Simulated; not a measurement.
# InH2+ (triplet): inputs that go wrong at angle H2–In1–H3 = 71.1°

3 inputs are run for InH2+ (triplet) as typed; the log has to tell whether the result can be used and what must change.

Method: the settings change from run to run; program: unnamed code, Gaussian basis.

13 further runs of the same task are left out: 11 that didn't finish, 2 set aside as unsound or not needed.

**1. The geometry**

The geometry derives from a PBE0/def2-TZVP stationary point (not a proven minimum). One angle is set to the value named; bond lengths are kept. No spin-orbit coupling is included. Elements past krypton take def2 core potentials.

3 atoms, charge 1, spin multiplicity 3.

Atoms are counted from 1 here; the program's logs count them from 0.

Bond lengths: In1–H2 1.966 Å, In1–H3 1.966 Å. Angles: H2–In1–H3 71.1°.

**2. Input 1**

in.yaml

```yaml
crystal:
  periodic: [false, false, false]
  atoms:
    - {symbol: In, position_ang: [0.000000, 0.000000, -0.027604]}
    - {symbol: H, position_ang: [0.000000, 1.143293, 1.572214]}
    - {symbol: H, position_ang: [0.000000, -1.143293, 1.572214]}
basis:
  gaussian: {orbitals: def2-SVP, fitting: {mean_field: def2-universal-jkfit}}
total_charge: 1
magnetization: {spin_polarized: false, initial_magnetization: 2}
correlation: {method: mp2, frozen_orbitals: {In: 20}}
scf: {lower_state_search: full}
```

Launch:

```sh
> dft run in.yaml --threads 1 --pin off --events-out ev --progress --plain --max-ram 2393MiB
```

The log of the run:

```text
Functional definition: HF
  name "HF"
  cite "Fock, Z. Phys. 61, 126 (1930) doi:10.1007/BF01340294"
  parent pbe
  exchange = exact_x
  correlation = 0
Error: "frozen_orbitals" has no count for H
```

It took 0.26 s on 1 thread of Intel Xeon at 2.50GHz, shared host.

Diagnosis: The run was refused. The frozen-orbital counts are incomplete or too large. To mend it, leave frozen_orbitals out, or give each element a count that its core has.

**3. Input 2**

in.yaml

```yaml
crystal:
  periodic: [false, false, false]
  atoms:
    - {symbol: In, position_ang: [0.000000, 0.000000, -0.027604]}
    - {symbol: H, position_ang: [0.000000, 1.143293, 1.572214]}
    - {symbol: H, position_ang: [0.000000, -1.143293, 1.572214]}
basis:
  gaussian: {orbitals: def2-mTZVP}
total_charge: 1
magnetization: {spin_polarized: false, initial_magnetization: 2}
correlation: {method: fic_mrcisd_q, electrons: outside_noble_gas, active_space: {window: {electrons: 4, orbitals: 4}, states: [{multiplicity: 3, irrep: Sigma, weights: [1]}]}}
scf: {omitted_lower_state_checks: [cluster_reference]}
```

The command is unchanged.

The log of the run:

```text
Functional definition: HF
  name "HF"
  cite "Fock, Z. Phys. 61, 126 (1930) doi:10.1007/BF01340294"
  parent pbe
  exchange = exact_x
  correlation = 0
these checks for a lower state are left out or cut short: cluster_reference
874 factors; integrals over basis functions are off by at most 7.2e-8 eV
mean field evaluation 1: about -5169.6986 eV, gradient 5.0e0 eV
mean field evaluation 2: about -5169.7211 eV, gradient 5.0e0 eV
mean field evaluation 4: about -5170.0498 eV, gradient 5.0e-1 eV
mean field evaluation 8: about -5170.0598 eV, gradient 2.5e-1 eV
mean field -5170.06581875 eV, -189.9964144426 hartree, gradient 1.6e-6 eV, S^2 2.000000; 0 other end points of the search recorded, 0 dependent functions left out
reference -5170.06581875 eV, -189.9964144426 hartree; 12, 10 occupied and 30, 32 virtual orbitals, 874 factors
Error: the irrep Sigma is not accepted for these orbitals, which take A1, B1, B2, A2, or 1 to 4
```

Wall time 3.4 s (1 thread of Intel Xeon at 2.50GHz, shared host).

What is wrong: The run stopped with an error. The symmetry label isn't in the molecule's group. Cure: name an irrep that the log lists.

**4. Input 3**

in.yaml

```yaml
crystal:
  periodic: [false, false, false]
  atoms:
    - {symbol: In, position_ang: [0.000000, 0.000000, -0.027604]}
    - {symbol: H, position_ang: [0.000000, 1.143293, 1.572214]}
    - {symbol: H, position_ang: [0.000000, -1.143293, 1.572214]}
basis:
  gaussian: {orbitals: def2-SVPD}
total_charge: 1
magnetization: {spin_polarized: false, initial_magnetization: 2}
hamiltonian: {xc: hf}
scf: {max_iter: 3}
output: {orbitals: {seedname: orbitals}}
```

Launched as before.

The log of the run:

```text
Error: invalid value for `basis.gaussian`: such a run doesn't read scf.max_iter; remove what it names
```

Run time: 0.07 s. Hardware: 1 thread of Intel Xeon at 2.50GHz, shared host.

**Diagnosis.** The run was refused. The input holds a key that the program doesn't read here. Cure: remove it or spell it as the reference does.

**5. Summary**

```
input                     level                ended                                                     cause    time
    1      MP2 on ROHF/def2-SVP              refused     the frozen-orbital counts are incomplete or too large  0.26 s
    2  MRCISD+Q(4,4)/def2-mTZVP  stopped by an error          the symmetry label isn't in the molecule's group   3.4 s
    3              HF/def2-SVPD              refused  the input holds a key that the program doesn't read here  0.07 s
```

2 refused, 1 stopped by an error.
